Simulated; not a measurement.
# Y2BiO2: guest atoms put in, part 2 of 3

The task, for Y2BiO2: put Mg on empty sites and find the uptake energy and the swelling.

DFT PBE+D3(BJ), scalar-relativistic, plane waves, PAW. Earlier steps stand in the parts before.

## 7. The log goes on: 1 Mg put on empty site 1 of 1 host cells, relaxed

Output, continued:

```text
relax step   3: F+E_penalty+E_count = -23161.99146909 eV  Δ(F+E_penalty+E_count) = -1.718e-3 eV  max|allowed force component| = 1.242e-2 eV/Å  Δτ_max = 0.0059 Å  P = -0.015 GPa  Ω = 123.844 Å³  energy of the carried Pulay correction = -4.994e-5 eV  (6 SCF iters, dr2 threshold 5.23e-7 eV, accepted)
Initial wavefunctions: pseudopotential atomic-orbital guess (no wavefunctions were taken with the density)
iter 1 solved again at ethr=1.72e-8 eV; its pass at ethr=3.10e-3 eV (dr2=1.02e-5 eV) is discarded
SCF iter   1: F=—  HF=-23161.991581 eV  |F-HF|=—  |Δ(HF+E_count)|=         —  Δρ=5.33e-5  dr2=3.45e-7  ethr=1.72e-8  ⟨swp⟩=4.3  Hψ=47138  notcnv=0
preconditioner: auto → Kerker (q_TF=auto, 2.411 Å⁻¹)  [metal: Δε(μ)=0.025 eV  Ē_g=7.057 eV  σ=0.100 eV  W_gap=0.14  n_scr=32 (ndim 8)  ℏωp=15.3 eV  f_vac=0.009  D(μ)=1.56/eV (n_scr^D=2)]
SCF iter   2: F=—  HF=-23161.991608 eV  |F-HF|=—  |Δ(HF+E_count)|=   2.72e-5  Δρ=2.75e-5  dr2=1.31e-7  ethr=5.85e-10  ⟨swp⟩=2.0  Hψ=10989  notcnv=0
SCF iter   3: F=—  HF=-23161.991614 eV  |F-HF|=—  |Δ(HF+E_count)|=   6.56e-6  Δρ=3.25e-6  dr2=3.77e-8  ethr=2.22e-10  ⟨swp⟩=2.0  Hψ=8201  notcnv=0
SCF iter   4: F=—  HF=-23161.991614 eV  |F-HF|=—  |Δ(HF+E_count)|=   1.94e-8  Δρ=1.95e-6  dr2=1.58e-8  ethr=6.39e-11  ⟨swp⟩=2.0  Hψ=7184  notcnv=0
SCF iter   5: F=—  HF=-23161.991614 eV  |F-HF|=—  |Δ(HF+E_count)|=   1.09e-8  Δρ=1.08e-6  dr2=2.04e-9  ethr=2.67e-11  ⟨swp⟩=2.0  Hψ=7749  notcnv=0
SCF iter   6: F=-23161.991614 eV  HF=-23161.991614 eV  |F-HF|=1.67e-10  |Δ(HF+E_count)|=  2.55e-11  Δρ=5.31e-7  dr2=1.91e-10  ethr=1.00e-12  ⟨swp⟩=4.4  Hψ=26317  notcnv=0
SCF 4 converged in 6 iterations: F = -23161.991614 eV  dr2 = 1.91e-10
relax step   4: F+E_penalty+E_count = -23161.99161429 eV  Δ(F+E_penalty+E_count) = -1.452e-4 eV  max|allowed force component| = 1.238e-2 eV/Å  Δτ_max = 0.0000 Å  P = -0.013 GPa  Ω = 123.844 Å³  stress off target by 4.61e-2 GPa  SCF on the basis re-selected at this cell (its energy is not comparable with the rows above)  (6 SCF iters)
basis re-selected at this cell: Δ(F+E_penalty+E_count) = -1.452e-4 eV, ΔP = +0.002 GPa vs the last step (what re-selecting the basis moved, of the pressure what is left beyond the Pulay correction that the steps carried, after the strain that the cell walked since its last selection, with what the two solves' SCF thresholds leave and, on support functions, any second-order correction that the steps lacked; it is no measure of the basis error at this ecutwfc). This SCF's stress stands 4.61e-2 GPa from its target on what of the cell is left free (relax.cell.stress_tol is 1.20e-1 GPa) and its largest allowed force component is 1.24e-2 eV/Å (relax.f_tol is 2.50e-2 eV/Å): within both
SCF converged after 6 iterations
Free energy (F): -23161.991614 eV
Harris-Foulkes:  -23161.991614 eV  (|F-HF|=1.67e-10)
Internal energy: -23161.983807 eV  (E = F + TS)
E sigma→0 (E₀):  -23161.987711 eV
Entropy (-TS):   -0.007807 eV (-1.301 meV/atom)
Fermi energy:    10.636543 eV
--- Per-component energies (eV) ---
  E_band       = -648.987843
  E_kinetic    = 1344.539875
  E_local      = -5095.680724  (includes V_loc(G=0)·N_el)
  E_nonlocal   = 848.492713
  E_hartree    = 1759.175469
  E_xc         = -677.785383
  E_vxc        = -772.782399  (∫ρ·V_xc dr)
  E_paw        = -16922.838186  (= ΣΔE_a)
  E_vpaw       = -491.912688  (= ΣTr[D̂ρ^β])
  E_aug_tail   = 0.004465  (compensation charges beyond the density's cutoff)
  E_ewald      = -4416.134072
  E_disp       = -1.757964  (pairwise vdW)
  E_smearing   = -0.007807  (= −TS)
  E_closure    = 0.000000  (closes the sum)
  Σ components = -23161.991614   (vs F -23161.991614, Δ=0.00e0)
--- Forces (eV/Å), atoms counted from 1 ---
  atom   1  Y     -0.00000000    -0.00120701     0.01238188
  atom   2  Y      0.00000000    -0.00120701    -0.01238188
  atom   3  Bi     0.00000000     0.00098039     0.00000000
  atom   4  O     -0.00000000     0.00111969    -0.00184580
  atom   5  O      0.00000000     0.00111969     0.00184580
  atom   6  Mg    -0.00000000    -0.00080585     0.00000000
  max |Σ_I F_I| component: 8.62e-8 eV/Å
--- Stress (GPa, compression-positive) ---
        0.004073      -0.000000       0.000000
       -0.000000      -0.046085       0.000000
        0.000000       0.000000       0.003026
  P = ⅓ Tr σ = -0.0130 GPa (-0.130 kbar)
--- Band table (eV; the first three rows and the last of 171) ---
  k-point 0: bands = ["-65.7203", "-32.8654", "-32.7852", "-32.4988", "-32.4655", "-32.4635", "-13.3850", "-13.0180", "-12.9973", "-12.8055", "-12.7310", "-12.7275", "-11.9814", "-11.9751", "-11.9709", "-11.9499", "-11.9247", "-8.8118", "-8.5764", "-1.0938", "4.1987", "4.6219", "4.6676", "5.0442", "6.0602", "6.3113", "7.5622", "9.2560", "9.6994", "10.0267", "12.0014", "12.2385", "12.6190", "12.9409", "13.0488", "13.4884"]
  k-point 1: bands = ["-65.7203", "-32.8602", "-32.7876", "-32.4988", "-32.4656", "-32.4635", "-13.4145", "-13.0969", "-13.0102", "-12.7908", "-12.7641", "-12.7322", "-11.9828", "-11.9708", "-11.9659", "-11.9488", "-11.9254", "-8.6932", "-8.4898", "-0.9950", "4.2393", "4.6950", "4.7258", "5.0139", "5.8927", "6.3064", "7.6882", "8.3516", "8.9631", "11.1577", "12.1858", "12.2039", "12.5081", "12.8358", "13.3438", "13.8544"]
  k-point 2: bands = ["-65.7203", "-32.8467", "-32.7941", "-32.4988", "-32.4659", "-32.4637", "-13.5005", "-13.3029", "-13.0115", "-12.8333", "-12.7665", "-12.7418", "-11.9871", "-11.9611", "-11.9543", "-11.9456", "-11.9270", "-8.4027", "-8.2711", "-0.7233", "4.2791", "4.9092", "4.9606", "5.0060", "5.3247", "6.4406", "7.3254", "8.0043", "8.0448", "11.5177", "11.8382", "12.1061", "12.4326", "13.0433", "13.7114", "13.8662"]
  k-point 170: bands = ["-65.7203", "-32.8655", "-32.7849", "-32.4988", "-32.4655", "-32.4635", "-13.3759", "-13.0171", "-12.9879", "-12.8220", "-12.7445", "-12.7288", "-11.9814", "-11.9752", "-11.9646", "-11.9457", "-11.9243", "-8.8116", "-8.5733", "-1.1042", "4.4063", "4.6182", "4.6559", "5.0310", "6.0850", "6.3291", "6.8626", "9.2372", "9.6560", "10.2417", "12.0061", "12.3239", "13.2199", "13.3004", "13.7080", "13.9737"]
--- Relaxed structure (3 steps of the walk, 3 accepted, 1 SCFs on fresh bases) ---
  F+E_penalty+E_count = -23161.99161429 eV   max|allowed force component| = 1.238e-2 eV/Å   (the final SCF, on the basis selected at the relaxed cell)
  cell:  # Å, volume = 123.8445 Å³
    - [-2.0096288259178063, 2.1037145385349136, 7.323420899705556]
    - [2.0096288259178063, -2.1037145385349136, 7.323420899705556]
    - [2.0096288259178063, 2.1037145385349136, -7.323420899705556]
  atoms:
    - { symbol: Y, position: [0.8005241113124162, 0.683823874537397, 0.1167002367750192] }
    - { symbol: Y, position: [0.4328763622376221, 0.3161761254626029, 0.11670023677501923] }
    - { symbol: Bi, position: [-0.38336891918959104, 9.946904662759114e-21, -0.38336891918959104] }
    - { symbol: O, position: [0.8712434544088298, 0.2545971516878643, 0.6166463027209654] }
    - { symbol: O, position: [0.36204915103310104, 0.7454028483121355, 0.6166463027209653] }
    - { symbol: Mg, position: [0.11667584019762177, 0.49999999999999994, 0.6166758401976217] }
```

It took 2.9 min on 2 threads of Arm Neoverse V1, shared host; peak memory 0.81 GiB.

Step by step:

| step | energy from step 1 (eV/cell) | largest force component (eV/Å) | pressure (GPa) | volume (Å³) |
| --- | --- | --- | --- | --- |
| 1 | 0.0000 | 0.0741 | -0.24 | 123.80 |
| 2 | -0.0016 | 0.0915 | 0.02 | 124.10 |
| 3 | -0.0033 | 0.0124 | -0.02 | 123.84 |
| 4 | -0.0034 | 0.0124 | -0.01 | 123.84 |

Step 1 is the start. Step 4 repeats the geometry before on a plane-wave basis chosen anew for that cell, so the energy can jump there without any move; the table keeps such jumps.

| input's cell | before | after | change |
| --- | --- | --- | --- |
| a (Å) | 7.831 | 7.880 | +0.6 % |
| b (Å) | 7.831 | 7.880 | +0.6 % |
| c (Å) | 7.831 | 7.880 | +0.6 % |
| α (°) | 150.18 | 150.45 | +0.27° |
| β (°) | 148.69 | 149.03 | +0.35° |
| γ (°) | 43.79 | 43.33 | -0.46° |
| volume (Å³/atom) | 20.63 | 20.64 | +0.0 % |

The largest move, 0.01 Å, apart from the change of the cell, is shared by several atoms, O5 among them.

## 8. Changed: xc r2scan, occupations.method fermi_dirac, occupations.width 0.15

Contents of input.yaml:

```yaml
crystal:
  lattice:
    - [-2.0096288259, 2.1037145385, 7.3234208997]
    - [2.0096288259, -2.1037145385, 7.3234208997]
    - [2.0096288259, 2.1037145385, -7.3234208997]
  atoms:
    - { symbol: "Y", position: [0.8005241113, 0.6838238745, 0.1167002368] }
    - { symbol: "Y", position: [0.4328763622, 0.3161761255, 0.1167002368] }
    - { symbol: Bi, position: [-0.3833689192, 0.0, -0.3833689192] }
    - { symbol: O, position: [0.8712434544, 0.2545971517, 0.6166463027] }
    - { symbol: O, position: [0.362049151, 0.7454028483, 0.6166463027] }
    - { symbol: Mg, position: [0.1166758402, 0.5, 0.6166758402] }
basis:
  ecutwfc: 420
kpoints:
  mp_grid: { grid: [10, 10, 10] }
hamiltonian:
  xc: r2scan
  dispersion: d3bj
scf:
  occupations: { method: fermi_dirac, width: 0.15 }
output:
  forces: true
  eigenvalues: true
  stress: true
```

On the command line:

```
dft run input.yaml --threads 2 --pin off --max-ram 5120MiB --backend cpu --events-out ev --progress --plain --runs-dir out
```

Log, cut to the lines that bear on the results:

```text
Warning: basis.ecutwfc = 420 eV is below the records' recommended 500 eV, and the density's cutoff is lower with it unless basis.ecutrho_ratio is high enough to keep the records' density cutoff: compare with a run at a higher cutoff
Warning: the engine holds no damping parameters fitted to this dispersion correction and functional, so the run takes those fitted to r2scan beside the three-body term, which d3bj leaves out (hamiltonian.dispersion, under Limitations)
Warning: RAYON_NUM_THREADS=2 ignored (pool sized by the plan → 2); use --threads N
[...]
band count auto-derived: 37 (N_el = 59.0; filled up to band 30; 36 by the electrons, moments and atoms)
[...]
[... 1 set-up line as earlier in the session ...]
[...]
E sigma→0 (E₀):  -23203.520997 eV
Entropy (-TS):   -0.111706 eV (-18.618 meV/atom)
Fermi energy:    10.660642 eV
[...]
--- Forces (eV/Å), atoms counted from 1 ---
  atom   1  Y      0.00000000    -0.00127941     0.09272048
  atom   2  Y      0.00000000    -0.00127941    -0.09272048
  atom   3  Bi     0.00000000     0.00099161     0.00000000
  atom   4  O      0.00000000     0.00117272    -0.00627546
  atom   5  O      0.00000000     0.00117272     0.00627546
  atom   6  Mg     0.00000000    -0.00077630     0.00000000
[...]
--- Stress (GPa, compression-positive) ---
       -0.315961       0.000000       0.000000
        0.000000      -0.013780       0.000000
        0.000000       0.000000       0.909174
  P = ⅓ Tr σ = 0.1931 GPa (1.931 kbar)
--- Band table (eV; the first three rows and the last of 171) ---
[...]
```

Wall time 75 s (2 threads of Arm Neoverse V1, shared host); peak memory 0.9 GiB.

| run | ending | energy change | pressure (GPa) | gap (eV) | force (eV/Å) | cycles | time |
| --- | --- | --- | --- | --- | --- | --- | --- |
| step 6 | converged | - | 0.0 | 0.00 | 0.01 | - | 2.9 min |
| variant | converged | not comparable | 0.2 | 0.00 | 0.09 | 8 | 75 s |

Total energies don't compare across a change of functional; the largest force goes from 0.01 to 0.09 eV/Å. The smearing changed too. The cutoff is under what these potentials recommend, as the log warns, so basis error is mixed in.

## 9. Case: 1 Mg put on empty site 2 in one host cell

The empty site lies 1.85 Å from the nearest host atom; the cell of 1 host cell is widened for the start only if the site is tight.

The cell holds 2 Y, 1 Bi, 2 O, 1 Mg: a = 9.903 Å, b = 9.903 Å, c = 9.903 Å, α = 157.57°, β = 157.57°, γ = 31.93°.

## 10. Probe: one point at the start

Contents of input.yaml:

```yaml
crystal:
  lattice:
    - [-1.9261569877, 1.9261569877, 9.5210994496]
    - [1.9261569877, -1.9261569877, 9.5210994496]
    - [1.9261569877, 1.9261569877, -9.5210994496]
  atoms:
    - { symbol: "Y", position: [0.766619827, 0.766619827, 0.0] }
    - { symbol: "Y", position: [0.3825445272, 0.3825445272, 0.0] }
    - { symbol: Bi, position: [4.0e-10, 4.0e-10, 0.0] }
    - { symbol: O, position: [0.8245821771, 0.3245821771, 0.5] }
    - { symbol: O, position: [0.3245821771, 0.8245821771, 0.5] }
    - { symbol: Mg, position: [0.1592769366, 0.4926102699, 0.3333333333] }
basis:
  ecutwfc: 420
kpoints:
  mp_grid: { grid: [6, 6, 6] }
hamiltonian:
  xc: pbe
  dispersion: d3bj
scf:
  occupations: { method: gaussian, width: 0.1 }
output:
  forces: true
  stress: true
  eigenvalues: true
```

On the command line:

```
dft run input.yaml --threads 2 --pin off --max-ram 5120MiB --backend cpu --events-out ev --progress --plain --runs-dir out
```

Log:

```text
[... 41 lines left out ...]
SCF 1 converged in 9 iterations: F = -23160.288620 eV  dr2 = 3.06e-8
SCF converged after 9 iterations
Free energy (F): -23160.288620 eV
Harris-Foulkes:  -23160.288620 eV  (|F-HF|=6.69e-9)
Internal energy: -23160.274517 eV  (E = F + TS)
E sigma→0 (E₀):  -23160.281568 eV
Entropy (-TS):   -0.014104 eV (-2.351 meV/atom)
Fermi energy:    8.232352 eV
--- Per-component energies (eV) ---
  E_band       = -748.488883
  E_kinetic    = 1344.425395
  E_local      = -6421.376470  (includes V_loc(G=0)·N_el)
  E_nonlocal   = 850.899222
  E_hartree    = 2371.141128
  E_xc         = -676.495696
  E_vxc        = -770.886856  (∫ρ·V_xc dr)
  E_paw        = -16923.641677  (= ΣΔE_a)
  E_vpaw       = -493.842280  (= ΣTr[D̂ρ^β])
  E_aug_tail   = 0.004477  (compensation charges beyond the density's cutoff)
  E_ewald      = -3703.669878
  E_disp       = -1.561018  (pairwise vdW)
  E_smearing   = -0.014104  (= −TS)
  E_closure    = -0.000000  (closes the sum)
  Σ components = -23160.288620   (vs F -23160.288620, Δ=0.00e0)
--- Forces (eV/Å), atoms counted from 1 ---
  atom   1  Y      0.72385541     0.00000000     2.96055251
  atom   2  Y      0.01254025     0.00000000     0.19453951
  atom   3  Bi     0.02043431     0.00000000     0.71179654
  atom   4  O      0.09150778     0.00000000    -0.57962355
  atom   5  O      0.01726786     0.00000000    -0.38176029
  atom   6  Mg    -0.86561263     0.00000000    -2.90547633
  max |Σ_I F_I| component: 2.84e-5 eV/Å
--- Stress (GPa, compression-positive) ---
       -1.867218       0.000000       1.810917
        0.000000       1.884770       0.000000
        1.810917       0.000000       4.495606
  P = ⅓ Tr σ = 1.5044 GPa (15.044 kbar)
--- Band table (eV; the first three rows and the last of 68) ---
  k-point 0: bands = ["-67.9896", "-34.7587", "-34.7576", "-34.7326", "-34.2602", "-34.1681", "-15.1235", "-14.4008", "-14.3985", "-14.1849", "-14.1451", "-14.1406", "-14.0520", "-14.0056", "-13.8874", "-13.8854", "-13.8732", "-10.3517", "-9.9664", "-2.4926", "2.1584", "2.7078", "2.7153", "3.0464", "4.7358", "4.8433", "4.8638", "6.3586", "9.6336", "9.6643", "10.4951", "11.0702", "11.1076", "11.1873", "11.6861", "11.6946"]
  k-point 1: bands = ["-67.9896", "-34.7602", "-34.7564", "-34.7327", "-34.2430", "-34.1708", "-15.1748", "-14.6892", "-14.4430", "-14.2163", "-14.1815", "-14.1630", "-14.0307", "-14.0079", "-13.8960", "-13.8905", "-13.8648", "-10.0155", "-9.7613", "-2.1948", "2.5344", "2.7478", "3.0785", "3.1953", "3.9458", "5.0013", "5.2245", "6.9623", "7.9552", "8.2531", "9.6010", "10.2581", "11.1769", "11.4518", "12.1618", "12.3360"]
  k-point 2: bands = ["-67.9895", "-34.7621", "-34.7551", "-34.7330", "-34.2115", "-34.1734", "-15.2999", "-15.1661", "-14.4428", "-14.3244", "-14.2524", "-14.1996", "-14.0110", "-13.9896", "-13.8999", "-13.8968", "-13.8498", "-9.4639", "-9.3950", "-1.5058", "2.4365", "2.7988", "3.7136", "3.7962", "4.0144", "5.0781", "6.1007", "6.6705", "6.7160", "7.8459", "8.8138", "9.1515", "10.2974", "10.8442", "11.4432", "11.8930"]
  k-point 67: bands = ["-67.9896", "-34.7587", "-34.7576", "-34.7326", "-34.2602", "-34.1681", "-15.1235", "-14.4007", "-14.3985", "-14.1849", "-14.1451", "-14.1407", "-14.0520", "-14.0056", "-13.8873", "-13.8854", "-13.8732", "-10.3517", "-9.9663", "-2.4947", "2.2316", "2.7076", "2.7151", "3.0446", "4.3496", "4.8435", "4.8477", "7.1627", "9.5396", "9.6569", "9.6767", "11.0445", "11.1084", "11.1859", "11.5427", "11.6867"]
```

Run time: 17 s. Hardware: 2 threads of Arm Neoverse V1, shared host; peak memory 0.54 GiB.

Read-out: pressure 1.5 GPa, largest force 3.05 eV/Å, gap on this mesh none (metal). With stress or forces this large, a rough relaxation on a coarse mesh goes ahead of the careful one.

(Part 2 of 3 ends here.)
